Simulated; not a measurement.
# Ionisation of In: one atom, several choices of functional

How much does the choice of functional matter for taking an electron from In? Both In ([Kr] 4d10 5s2 5p1) and In⁺ ([Kr] 4d10 5s2) are run for each choice.

Method: non-relativistic Kohn-Sham, spin-unpolarised, spherical densities, point nucleus. Code: a radial shooting solver on a logarithmic mesh, Libxc functionals.

2 further runs of the same task are left out: 1 that didn't finish, 1 set aside as unsound or not needed.

### Step 1. The system

```
element       : indium (Z = 49)
charge        : 0
electrons     : 49
configuration : [Kr] 4d10 5s2 5p1
ion           : In⁺, [Kr] 4d10 5s2
choices       : exchange-only r2SCAN; exchange-only LDA; LDA (Slater exchange, VWN5 correlation); exchange-only B88; TASK exchange with Perdew-Wang LDA correlation; LDA (Slater exchange, Perdew-Zunger correlation)
```

Outer shells as boxes (Hund's rule):

In
```
[Kr] core
4d [↑↓][↑↓][↑↓][↑↓][↑↓]
5s [↑↓]
5p [↑ ][  ][  ]
```

In⁺
```
[Kr] core
4d [↑↓][↑↓][↑↓][↑↓][↑↓]
5s [↑↓]
```

### Step 2. exchange-only r2SCAN: In

The run's settings:

```text
Z 49
configuration [Kr] 4d10 5s2 5p1
relativity non-relativistic
functional r2scan,
spin unpolarised
nucleus point
```

### Step 3. exchange-only r2SCAN: In⁺

The run's settings:

```text
Z 49
configuration [Kr] 4d10 5s2
relativity non-relativistic
functional r2scan,
spin unpolarised
nucleus point
```

### Step 4. exchange-only LDA: In

The run's settings:

```text
Z 49
configuration [Kr] 4d10 5s2 5p1
relativity non-relativistic
functional lda,
spin unpolarised
nucleus point
```

### Step 5. exchange-only LDA: In⁺

The run's settings:

```text
Z 49
configuration [Kr] 4d10 5s2
relativity non-relativistic
functional lda,
spin unpolarised
nucleus point
```

### Step 6. LDA (Slater exchange, VWN5 correlation): In

The run's settings:

```text
Z 49
configuration [Kr] 4d10 5s2 5p1
relativity non-relativistic
functional lda,vwn5
spin unpolarised
nucleus point
```

### Step 7. LDA (Slater exchange, VWN5 correlation): In⁺

The run's settings:

```text
Z 49
configuration [Kr] 4d10 5s2
relativity non-relativistic
functional lda,vwn5
spin unpolarised
nucleus point
```

### Step 8. exchange-only B88: In

The run's settings:

```text
Z 49
configuration [Kr] 4d10 5s2 5p1
relativity non-relativistic
functional b88,
spin unpolarised
nucleus point
```

### Step 9. exchange-only B88: In⁺

The run's settings:

```text
Z 49
configuration [Kr] 4d10 5s2
relativity non-relativistic
functional b88,
spin unpolarised
nucleus point
```

### Step 10. TASK exchange with Perdew-Wang LDA correlation: In

The run's settings:

```text
Z 49
configuration [Kr] 4d10 5s2 5p1
relativity non-relativistic
functional task,pw
spin unpolarised
nucleus point
```

### Step 11. TASK exchange with Perdew-Wang LDA correlation: In⁺

The run's settings:

```text
Z 49
configuration [Kr] 4d10 5s2
relativity non-relativistic
functional task,pw
spin unpolarised
nucleus point
```

### Step 12. LDA (Slater exchange, Perdew-Zunger correlation): In

The run's settings:

```text
Z 49
configuration [Kr] 4d10 5s2 5p1
relativity non-relativistic
functional lda,pz
spin unpolarised
nucleus point
```

### Step 13. LDA (Slater exchange, Perdew-Zunger correlation): In⁺

The run's settings:

```text
Z 49
configuration [Kr] 4d10 5s2
relativity non-relativistic
functional lda,pz
spin unpolarised
nucleus point
```

**Question.** What will these runs give? Wanted: for each run, functional; E(In); Δ-SCF; −ε(HOMO); <r> HOMO; error.

As calculated:

```
                                      functional  E(In) (hartree)  Δ-SCF (eV)  −ε(HOMO) (eV)  <r> HOMO (bohr)  error (eV)
                            exchange-only r2SCAN      -5739.99587       4.564          1.899            3.814       -1.22
                               exchange-only LDA      -5732.64093       4.723          1.936            3.875       -1.06
         LDA (Slater exchange, VWN5 correlation)      -5737.30906       5.649          2.770            3.685       -0.14
                               exchange-only B88      -5740.19208       4.815          2.031            3.911       -0.97
  TASK exchange with Perdew-Wang LDA correlation      -5741.31241       4.954          2.369            3.521       -0.83
LDA (Slater exchange, Perdew-Zunger correlation)      -5737.28742       5.656          2.776            3.684       -0.13
```

The NIST Atomic Spectra Database lists 5.786 eV (measured). Nearest is LDA (Slater exchange, Perdew-Zunger correlation) (-0.13 eV off), farthest exchange-only r2SCAN (-1.22 eV). The ionisation energies span 1.09 eV, the total energies of In 236 eV: most of the change in the total cancels in the difference. Relativity is left out here, which matters for elements this heavy. Spin polarisation and multiplet splitting are left out, so open shells lie too high by an amount that depends on their filling.

**Sources of the measured values.**

From NIST Atomic Spectra Database: ionisation energy of In 5.78636 eV.

Timing: 12 timed runs behind this needed 0.1 to 0.13 s of wall time each (median 0.11 s), on one thread (processor not recorded).
